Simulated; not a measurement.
# Ag: response to strain

Aim: deform Ag (equal xx and yy strain of -2 %) and compute stress, forces and field gradients with LAPW, PAW and all-electron datasets made for the crystal.

Computed with an electronic-structure code (DFT PBE, scalar-relativistic, unless a step's input says otherwise).

**1. The structure to begin with**

Symmetry: P6_3/mmc, No. 194, hexagonal system. The conventional cell has a = 2.886 Å, b = 2.886 Å, c = 10.000 Å, α = 90.00°, β = 90.00°, γ = 120.00°. Around Ag (site symmetry -6m2) lie 12 Ag at 2.89 to 3.00 Å. Ag (site symmetry -3m) is surrounded by 12 Ag at 2.89 to 3.00 Å.

As a file:

```
Ag
1.0
     2.88620    0.00000    0.00000
    -1.44310    2.49952    0.00000
     0.00000    0.00000   10.00000
Ag
4
Direct
  0.33333 0.66667 0.25000
  0.66667 0.33333 0.75000
  0.00000 0.00000 0.00000
  0.00000 0.00000 0.50000
```

Atoms are numbered in the order of the input: Ag1, Ag2, Ag3, Ag4.

**2. After the deformation**

Space group P6_3/mmc before, P6_3/mmc after.

**3. Full-potential LAPW**

input.yaml

```yaml
crystal:
  lattice:
    - [2.8284749304, 0.0, 0.0]
    - [-1.4142374652, 2.4495311438, 0.0]
    - [0.0, 0.0, 10.0]
  atoms:
    - { symbol: Ag, position: [0.3333333333, 0.6666666667, 0.25] }
    - { symbol: Ag, position: [0.6666666667, 0.3333333333, 0.75] }
    - { symbol: Ag, position: [0.0, 0.0, 0.0] }
    - { symbol: Ag, position: [0.0, 0.0, 0.5] }
kpoints:
  mp_grid: { grid: [14, 14, 4] }
  band_path:
    path:
      - [0.0, 0.0, 0.0]
      - [0.5, 0.0, 0.0]
      - [0.3333333333, 0.3333333333, 0.0]
      - [0.0, 0.0, 0.0]
      - [0.0, 0.0, 0.5]
      - [0.5, 0.0, 0.5]
      - [0.3333333333, 0.3333333333, 0.5]
      - [0.0, 0.0, 0.5]
      - [0.5, 0.0, 0.5]
    npoints: 5
scf:
  occupations: { method: fermi_dirac, width: 0.08 }
hamiltonian:
  xc: pbe
  pseudopotentials: { kind: all_electron, lapw: { basis_error: 0.0005 } }
output:
  forces: true
  stress: true
  eigenvalues: true
```

Run with:

```
$ dft run input.yaml --threads 1 --pin off --max-ram 4096MiB --backend cpu --events-out ev --progress --plain --runs-dir out
```

What it wrote:

```text
LAPW: plane waves up to 8.435 Å⁻¹, error target 5.0e-4 eV per atom; small_component_spin mean_spin; Ag in spheres of 1.414 Å, 29 of its electrons in bands, Dirac shells []
Engine: dft
Pseudopotentials: kind: all_electron
Pseudopotential: Ag, LAPW, valence charge 29, Koelling and Harmon's equation, gaussian nucleus
Functional definition: PBE
  parameter kappa = 0.804
  parameter beta = 0.06672455060314922
  exchange = pbe_x(kappa = kappa, mu = beta*pi^2/3)
  correlation = pbe_c(beta = beta)
Crystal: 4 atoms, lattice volume = 69.284 Å³
Basis set: ecut = 271.04533563389487 eV, 687 PW (Γ), exchange–correlation at level 2
Bands: 70, of which v1, the nominal top of the filled ones, is band 58 counted from 1 (57 counted from 0)
Symmetry: 24 space group operations
Space group: P63/mmc (ITA 194), of the structure as read, at distance tolerance 4.1e-5 Å
k-points: 72 of 784
Non-local potential: Ag, projectors of the file, none
Initial density: superposition of atomic densities (chi_scale 0.1, normalization cell)
Initial wavefunctions: plane waves of lowest kinetic energy (no species holds an atomic orbital)
Functional: x = pbe(κ = 0.804, μ = 0.2195149727645171), c = pbe(β = 0.06672455060314922)
iter 1 solved again at ethr=1.90e-4 eV; its pass at ethr=1.00e-1 eV (dr2=2.20e-1 eV) is discarded
SCF iter   1: F=—  HF=-578626.020296 eV  |F-HF|=—  |Δ(HF+E_count)|=         —  Δρ=2.23e-2  dr2=2.21e-1  ethr=1.90e-4  ⟨swp⟩=3.0  Hψ=32396  notcnv=0
preconditioner: auto → Kerker (q_TF=auto, 2.973 Å⁻¹)  [metal: Δε(μ)=0.094 eV  Ē_g=12.808 eV  σ=0.080 eV  W_gap=0.27  n_scr=38 (ndim 8)  ℏωp=29.6 eV  f_vac=0.009  D(μ)=1.51/eV (n_scr^D=6)]
iter 2 solved again at ethr=1.00e-5 eV; its pass at ethr=1.90e-4 eV (dr2=1.16e-2 eV) is discarded
SCF iter   2: F=—  HF=-578625.263422 eV  |F-HF|=—  |Δ(HF+E_count)|=   7.57e-1  Δρ=4.12e-3  dr2=1.16e-2  ethr=1.00e-5  ⟨swp⟩=2.0  Hψ=25681  notcnv=0
SCF iter   3: F=—  HF=-578625.091509 eV  |F-HF|=—  |Δ(HF+E_count)|=   1.72e-1  Δρ=6.63e-3  dr2=2.63e-2  ethr=1.00e-5  ⟨swp⟩=2.8  Hψ=14814  notcnv=0
SCF iter   4: F=—  HF=-578625.084914 eV  |F-HF|=—  |Δ(HF+E_count)|=   6.59e-3  Δρ=2.96e-3  dr2=6.68e-3  ethr=1.00e-5  ⟨swp⟩=2.0  Hψ=13550  notcnv=0
SCF iter   5: F=—  HF=-578625.086589 eV  |F-HF|=—  |Δ(HF+E_count)|=   1.67e-3  Δρ=7.19e-4  dr2=4.34e-4  ethr=5.75e-6  ⟨swp⟩=2.1  Hψ=14014  notcnv=0
SCF iter   6: F=—  HF=-578625.086847 eV  |F-HF|=—  |Δ(HF+E_count)|=   2.59e-4  Δρ=3.47e-4  dr2=1.61e-4  ethr=3.74e-7  ⟨swp⟩=2.2  Hψ=14586  notcnv=0
SCF iter   7: F=—  HF=-578625.086570 eV  |F-HF|=—  |Δ(HF+E_count)|=   2.77e-4  Δρ=1.37e-4  dr2=8.64e-6  ethr=1.39e-7  ⟨swp⟩=2.0  Hψ=14557  notcnv=0
SCF iter   8: F=—  HF=-578625.086575 eV  |F-HF|=—  |Δ(HF+E_count)|=   5.14e-6  Δρ=2.76e-5  dr2=5.63e-7  ethr=7.45e-9  ⟨swp⟩=2.8  Hψ=14679  notcnv=0
SCF iter   9: F=-578625.086575 eV  HF=-578625.086575 eV  |F-HF|=2.92e-8  |Δ(HF+E_count)|=   4.33e-8  Δρ=7.29e-6  dr2=3.87e-8  ethr=4.85e-10  ⟨swp⟩=2.3  Hψ=14586  notcnv=0
SCF 1 converged in 9 iterations: F = -578625.086575 eV  dr2 = 3.87e-8
NSCF: frozen V_eff on 41 k-points
SCF converged after 9 iterations
Free energy (F): -578625.086575 eV
Harris-Foulkes:  -578625.086575 eV  (|F-HF|=2.92e-8)
Internal energy: -578625.059274 eV  (E = F + TS)
E sigma→0 (E₀):  -578625.072925 eV
Entropy (-TS):   -0.027301 eV (-6.825 meV/atom)
Fermi energy:    18.439581 eV
--- Per-component energies (eV) ---
  E_band       = -14324.465539
  E_kinetic    = 604995.506428
  E_xc         = -16267.052511
  E_electrostatic = -1167353.513192  (all electrons and nuclei)
  E_smearing   = -0.027301  (= −TS)
  E_closure    = 0.000000  (closes the sum)
  E_atoms      = -578614.338189  (free atoms, spherical and without spin; not in F)
  Σ components = -578625.086575   (vs F -578625.086575, Δ=0.00e0)
  Basis errors (estimates in eV, not in F): energy 1.2e-4 per atom: plane waves 1.1e-4 (5.8e-5 summed), levels above the bands 1.0e-64, relativity 2.1e-8, radial functions 8.4e-6, core shells 7.5e-9; eigenvalues (radial functions only) 3.4e-7; not estimated: angular momenta, meshes, grids; target (lapw.basis_error) 5.0e-4; muffin-tin radii Ag 1.414 Å
--- Forces (eV/Å), atoms counted from 1 ---
  atom   1  Ag     0.00000000    -0.00000000     0.00000000
  atom   2  Ag    -0.00000000     0.00000000     0.00000000
  atom   3  Ag     0.00000000    -0.00000000     0.00000000
  atom   4  Ag     0.00000000     0.00000000     0.00000000
  max |Σ_I F_I| component: 2.89e-19 eV/Å
--- Stress (GPa, compression-positive) ---
        6.720629       0.000000       0.000000
       -0.000000       6.720629       0.000000
        0.000000       0.000000      -1.579094
  P = ⅓ Tr σ = 3.9541 GPa (39.541 kbar)
--- Band table (eV; the first three rows and the last of 72) ---
  k-point 0: bands = ["-336.8039", "-336.8039", "-336.8039", "-336.8039", "-336.7995", "-336.7995", "-336.7979", "-336.7979", "-336.7979", "-336.7979", "-336.7945", "-336.7945", "-336.7945", "-336.7945", "-336.7937", "-336.7937", "-336.7892", "-336.7892", "-336.7892", "-336.7892", "-73.5086", "-73.5054", "-73.5000", "-73.4968", "-37.0184", "-36.9625", "-36.9576", "-36.9109", "-36.9109", "-36.9061", "-36.9061", "-36.9014", "-36.9006", "-36.9006", "-36.8958", "-36.8958", "10.7555", "11.9040", "11.9078", "12.0276", "13.3707", "13.7097", "13.7097", "13.7452", "13.7452", "13.7924", "13.7941", "13.8369", "13.8369", "13.8797", "13.8797", "14.6783", "14.6783", "14.9675", "14.9675", "15.0636", "15.0636", "15.3818", "15.3818", "17.5312", "20.9218", "27.7927", "27.7995", "33.8563", "34.3711", "35.2775", "35.3448", "35.9518", "37.4839", "37.4839"]
  k-point 1: bands = ["-336.8039", "-336.8039", "-336.8039", "-336.8039", "-336.7995", "-336.7995", "-336.7979", "-336.7979", "-336.7979", "-336.7979", "-336.7945", "-336.7945", "-336.7945", "-336.7945", "-336.7937", "-336.7937", "-336.7892", "-336.7892", "-336.7892", "-336.7892", "-73.5083", "-73.5061", "-73.4994", "-73.4972", "-37.0140", "-36.9826", "-36.9376", "-36.9104", "-36.9104", "-36.9072", "-36.9072", "-36.9059", "-36.8995", "-36.8995", "-36.8963", "-36.8963", "10.8588", "11.5575", "12.0395", "12.0514", "13.3622", "13.4411", "13.7208", "13.7208", "13.7509", "13.7509", "13.8296", "13.8296", "13.8650", "13.8650", "14.5605", "14.7072", "14.7072", "14.8844", "14.8844", "15.1534", "15.1534", "15.3513", "15.3513", "16.8456", "21.7953", "25.6148", "29.9837", "33.4352", "34.4314", "34.7806", "35.6588", "35.8617", "37.5988", "37.5988"]
  k-point 2: bands = ["-336.8039", "-336.8039", "-336.8039", "-336.8039", "-336.7995", "-336.7995", "-336.7979", "-336.7979", "-336.7979", "-336.7979", "-336.7945", "-336.7945", "-336.7945", "-336.7945", "-336.7937", "-336.7937", "-336.7892", "-336.7892", "-336.7892", "-336.7892", "-73.5073", "-73.5073", "-73.4981", "-73.4981", "-37.0014", "-37.0014", "-36.9186", "-36.9186", "-36.9090", "-36.9090", "-36.9090", "-36.9090", "-36.8977", "-36.8977", "-36.8977", "-36.8977", "11.1507", "11.1507", "12.0627", "12.0627", "13.3581", "13.3581", "13.7445", "13.7445", "13.7445", "13.7445", "13.8361", "13.8361", "13.8361", "13.8361", "14.7828", "14.7828", "14.7828", "14.7828", "15.2679", "15.2679", "15.2679", "15.2679", "15.6503", "15.6503", "23.5582", "23.5582", "31.9924", "31.9924", "34.5635", "34.5635", "35.7344", "35.7344", "37.8879", "37.8879"]
  k-point 71: bands = ["-336.8039", "-336.8039", "-336.8039", "-336.8039", "-336.7995", "-336.7995", "-336.7979", "-336.7979", "-336.7979", "-336.7979", "-336.7945", "-336.7945", "-336.7945", "-336.7945", "-336.7937", "-336.7937", "-336.7892", "-336.7892", "-336.7892", "-336.7892", "-73.4878", "-73.4878", "-73.4824", "-73.4824", "-37.0360", "-37.0360", "-37.0253", "-37.0253", "-37.0107", "-37.0107", "-36.9982", "-36.9982", "-36.9369", "-36.9369", "-36.9292", "-36.9292", "12.8116", "12.8116", "13.0811", "13.0811", "13.2124", "13.2124", "13.4160", "13.4160", "13.7843", "13.7843", "13.8305", "13.8305", "14.3008", "14.3008", "14.6439", "14.6439", "15.2206", "15.2206", "15.3653", "15.3653", "21.6679", "21.6679", "22.0515", "22.0515", "23.7288", "23.7288", "24.9211", "24.9211", "25.7615", "25.7615", "27.3007", "27.3007", "30.5295", "30.5295"]
```

Wall time 87 s (1 thread of Intel Xeon Platinum 8488C (Sapphire Rapids), shared host); peak memory 0.88 GiB.

In short: pressure 3.95 GPa; no gap.

**4. Frozen-core PAW**

input.yaml

```yaml
crystal:
  lattice:
    - [2.8284749304, 0.0, 0.0]
    - [-1.4142374652, 2.4495311438, 0.0]
    - [0.0, 0.0, 10.0]
  atoms:
    - { symbol: Ag, position: [0.3333333333, 0.6666666667, 0.25] }
    - { symbol: Ag, position: [0.6666666667, 0.3333333333, 0.75] }
    - { symbol: Ag, position: [0.0, 0.0, 0.0] }
    - { symbol: Ag, position: [0.0, 0.0, 0.5] }
kpoints:
  mp_grid: { grid: [14, 14, 4] }
scf:
  occupations: { method: fermi_dirac, width: 0.08 }
hamiltonian:
  xc: pbe
  pseudopotentials: { kind: paw }
output:
  forces: true
  stress: true
  eigenvalues: true
  efg: { contact_densities: true }
  write_density: true
  write_potential: true
  elf: true
  volumetric_format: npy
```

Run with:

```
$ dft run input.yaml --threads 1 --pin off --max-ram 4096MiB --backend cpu --events-out ev --progress --plain --runs-dir out
```

What it wrote:

```text
Ag: output.efg is read without spin–orbit coupling, which moves field gradients at and beside such atoms by some per cent and up to a factor of two; PAW files take it under magnetization.noncollinear and magnetization.spin_orbit
[... 1 set-up line as earlier in the session ...]
Pseudopotentials: kind: paw
Pseudopotential: Ag, paw, valence charge 19, recommended cutoff 420 eV (normal)
[... 5 set-up lines as earlier in the session ...]
Crystal: 4 atoms, lattice volume = 69.284 Å³
Basis set: ecut = 420 eV, 1353 PW (Γ), exchange–correlation on 40×40×144 points (8 copies of the dense FFT grid, shifted against one another)
Bands: 46, of which v1, the nominal top of the filled ones, is band 38 counted from 1 (37 counted from 0)
[... 2 set-up lines as earlier in the session ...]
k-points: 72 of 784
Non-local potential: Ag, projectors of the file, l = 0: 3, l = 1: 2, l = 2: 2, l = 3: 1
PAW form: soft (Blöchl's): semilocal exchange-correlation on the pseudo side does not see the compensation charge
PAW one-centre angular grid: Ag, 590 points (default); XC on 64 Gauss nodes
Initial density: superposition of atomic densities (neutral atoms: chi_scale 0, normalization atom), corrected by the library's trained network
Initial wavefunctions: pseudopotential atomic-orbital guess
[... 1 set-up line as earlier in the session ...]
SCF iter   1: F=—  HF=-30362.095856 eV  |F-HF|=—  |Δ(HF+E_count)|=         —  Δρ=1.01e-3  dr2=2.40e-4  ethr=1.77e-3  ⟨swp⟩=5.5  Hψ=10637  notcnv=0  defer=98
preconditioner: auto → Kerker (q_TF=auto, 2.771 Å⁻¹)  [metal: Δε(μ)=0.075 eV  Ē_g=11.237 eV  σ=0.080 eV  W_gap=0.22  n_scr=26 (ndim 8)  ℏωp=29.6 eV  f_vac=0.000  D(μ)=1.32/eV (n_scr^D=4)]
SCF iter   2: F=—  HF=-30362.097493 eV  |F-HF|=—  |Δ(HF+E_count)|=   1.64e-3  Δρ=5.82e-4  dr2=8.32e-5  ethr=3.15e-7  ⟨swp⟩=2.8  Hψ=6926  notcnv=0  defer=109
SCF iter   3: F=—  HF=-30362.097693 eV  |F-HF|=—  |Δ(HF+E_count)|=   2.00e-4  Δρ=9.99e-5  dr2=1.04e-5  ethr=1.09e-7  ⟨swp⟩=2.0  Hψ=4740  notcnv=0  defer=109
SCF iter   4: F=—  HF=-30362.097693 eV  |F-HF|=—  |Δ(HF+E_count)|=   1.83e-7  Δρ=3.81e-5  dr2=1.30e-6  ethr=1.36e-8  ⟨swp⟩=2.0  Hψ=4699  notcnv=0  defer=109
SCF iter   5: F=—  HF=-30362.097693 eV  |F-HF|=—  |Δ(HF+E_count)|=   2.09e-7  Δρ=9.39e-6  dr2=1.77e-7  ethr=1.71e-9  ⟨swp⟩=2.3  Hψ=4856  notcnv=0  defer=109
SCF iter   6: F=-30362.097693 eV  HF=-30362.097693 eV  |F-HF|=1.28e-9  |Δ(HF+E_count)|=   4.07e-8  Δρ=2.67e-6  dr2=6.24e-9  ethr=1.32e-10  ⟨swp⟩=11.2  Hψ=19313  notcnv=0
SCF 1 converged in 6 iterations: F = -30362.097693 eV  dr2 = 6.24e-9
SCF converged after 6 iterations
Free energy (F): -30362.097693 eV
Harris-Foulkes:  -30362.097693 eV  (|F-HF|=1.28e-9)
Internal energy: -30362.070380 eV  (E = F + TS)
E sigma→0 (E₀):  -30362.084037 eV
Entropy (-TS):   -0.027313 eV (-6.828 meV/atom)
Fermi energy:    17.024498 eV
--- Per-component energies (eV) ---
  E_band       = -960.002132
  E_kinetic    = 2110.030412
  E_local      = -8895.249949  (includes V_loc(G=0)·N_el)
  E_nonlocal   = 319.718106
  E_hartree    = 4045.762319
  E_xc         = -740.013890
  E_vxc        = -940.348000  (∫ρ·V_xc dr)
  E_paw        = -15607.819677  (= ΣΔE_a)
  E_vpaw       = -1645.680771  (= ΣTr[D̂ρ^β])
  E_aug_tail   = 0.001241  (compensation charges beyond the density's cutoff)
  E_ewald      = -11594.498943
  E_smearing   = -0.027313  (= −TS)
  E_closure    = 0.000000  (closes the sum)
  Σ components = -30362.097693   (vs F -30362.097693, Δ=0.00e0)
--- Forces (eV/Å), atoms counted from 1 ---
  atom   1  Ag    -0.00000000    -0.00000000     0.00000000
  atom   2  Ag    -0.00000000     0.00000000     0.00000000
  atom   3  Ag    -0.00000000    -0.00000000     0.00000000
  atom   4  Ag     0.00000000     0.00000000     0.00000000
  max |Σ_I F_I| component: 3.47e-18 eV/Å
--- Stress (GPa, compression-positive) ---
        6.742436      -0.000000       0.000000
       -0.000000       6.742436       0.000000
        0.000000       0.000000      -1.572358
  P = ⅓ Tr σ = 3.9708 GPa (39.708 kbar)
--- PAW observables at the nuclei: V_zz in 10²¹ V/m², potentials from the cell's mean, atoms counted from 1 ---
  atom   1  Ag V_zz =    +0.927100   η = 0.0000   by run symmetry: allowed
            electrostatic potential = -7482.810259 V   contact ρ = 948414.894031 e/Å³
  atom   2  Ag V_zz =    +0.927100   η = 0.0000   by run symmetry: allowed
            electrostatic potential = -7482.810259 V   contact ρ = 948414.894031 e/Å³
  atom   3  Ag V_zz =    +0.778400   η = 0.0000   by run symmetry: allowed
            electrostatic potential = -7482.803835 V   contact ρ = 948415.013574 e/Å³
  atom   4  Ag V_zz =    +0.778400   η = 0.0000   by run symmetry: allowed
            electrostatic potential = -7482.803835 V   contact ρ = 948415.013574 e/Å³
--- Band table (eV; the first three rows and the last of 72) ---
  k-point 0: bands = ["-74.9177", "-74.9145", "-74.9091", "-74.9059", "-38.4294", "-38.3736", "-38.3687", "-38.3242", "-38.3242", "-38.3195", "-38.3195", "-38.3139", "-38.3139", "-38.3124", "-38.3092", "-38.3092", "9.3402", "10.4892", "10.4929", "10.6136", "11.9572", "12.2946", "12.2946", "12.3301", "12.3301", "12.3787", "12.3803", "12.4218", "12.4218", "12.4646", "12.4646", "13.2647", "13.2647", "13.5540", "13.5540", "13.6499", "13.6499", "13.9682", "13.9682", "16.1162", "19.5074", "26.3792", "26.3859", "32.4483", "32.9632", "33.8679"]
  k-point 1: bands = ["-74.9173", "-74.9152", "-74.9085", "-74.9063", "-38.4250", "-38.3936", "-38.3486", "-38.3238", "-38.3238", "-38.3206", "-38.3206", "-38.3169", "-38.3129", "-38.3129", "-38.3097", "-38.3097", "9.4435", "10.1423", "10.6254", "10.6370", "11.9487", "12.0277", "12.3057", "12.3057", "12.3358", "12.3358", "12.4145", "12.4145", "12.4499", "12.4499", "13.1463", "13.2936", "13.2936", "13.4708", "13.4708", "13.7399", "13.7399", "13.9377", "13.9377", "15.4308", "20.3807", "24.2006", "28.5711", "32.0261", "33.0230", "33.3711"]
  k-point 2: bands = ["-74.9164", "-74.9164", "-74.9072", "-74.9072", "-38.4124", "-38.4124", "-38.3296", "-38.3296", "-38.3224", "-38.3224", "-38.3224", "-38.3224", "-38.3110", "-38.3110", "-38.3110", "-38.3110", "9.7355", "9.7355", "10.6485", "10.6485", "11.9447", "11.9447", "12.3294", "12.3294", "12.3294", "12.3294", "12.4210", "12.4210", "12.4210", "12.4210", "13.3692", "13.3692", "13.3692", "13.3692", "13.8543", "13.8543", "13.8543", "13.8543", "14.2358", "14.2358", "22.1437", "22.1437", "30.5813", "30.5813", "33.1544", "33.1544"]
  k-point 71: bands = ["-74.8971", "-74.8971", "-74.8916", "-74.8916", "-38.4493", "-38.4493", "-38.4385", "-38.4385", "-38.4240", "-38.4240", "-38.4114", "-38.4114", "-38.3481", "-38.3481", "-38.3404", "-38.3404", "11.3983", "11.3983", "11.6674", "11.6674", "11.7979", "11.7979", "12.0021", "12.0021", "12.3700", "12.3700", "12.4162", "12.4162", "12.8865", "12.8865", "13.2300", "13.2300", "13.8071", "13.8071", "13.9519", "13.9519", "20.2528", "20.2528", "20.6371", "20.6371", "22.3146", "22.3146", "23.5066", "23.5066", "24.3475", "24.3475"]
```

Wall time 10 s (1 thread of Intel Xeon Platinum 8488C (Sapphire Rapids), shared host); peak memory 0.51 GiB.

In short: pressure 3.97 GPa; no gap; Vzz Ag1 0.93 (η = 0.00), Ag3 0.78 (η = 0.00) (10²¹ V/m²).

Density in a lattice plane of the grid's cell (edges 2.83 and 10.00 Å, at 0.000 of the third edge), which holds Ag.

Values in e/Å³, 12 rows by 6 columns:
```
 1.74  0.84  0.24  0.15  0.24  0.84
 0.14  0.16  0.24  0.31  0.24  0.16
 0.17  0.27  0.83  1.67  0.83  0.27
 0.14  0.16  0.24  0.31  0.24  0.16
 1.74  0.84  0.24  0.15  0.24  0.84
21.11  9.69  0.85  0.25  0.85  9.69
 1.74  0.84  0.24  0.15  0.24  0.84
 0.14  0.16  0.24  0.31  0.24  0.16
 0.17  0.27  0.83  1.67  0.83  0.27
 0.14  0.16  0.24  0.31  0.24  0.16
 1.74  0.84  0.24  0.15  0.24  0.84
21.11  9.69  0.85  0.25  0.85  9.69
```
Columns run along the first of these edges and rows up along the second, over one cell in 6 and 12 even steps from the bottom left corner. Atoms in the plane (fractional): Ag at (0.00, 0.00), Ag at (0.00, 0.50).

ELF in the same plane.

Ten even steps from ' ' (0.16) to '@' (0.87):
```
**==      ==
..          
            
      ..    
    ..--..  
      ..    
            
..          
**==      ==
@@**..  ..**
**==      ==
..          
            
      ..    
    ..--..  
      ..    
            
..          
**==      ==
@@**..  ..**
```
Columns run along the first of these edges and rows up along the second, over one cell in 6 and 20 even steps from the bottom left corner. Atoms in the plane (fractional): Ag at (0.00, 0.00), Ag at (0.00, 0.50).

Both are smooth fields of the valence electrons: close to the nuclei they are not physical.

(Part 1 of 2 ends here.)
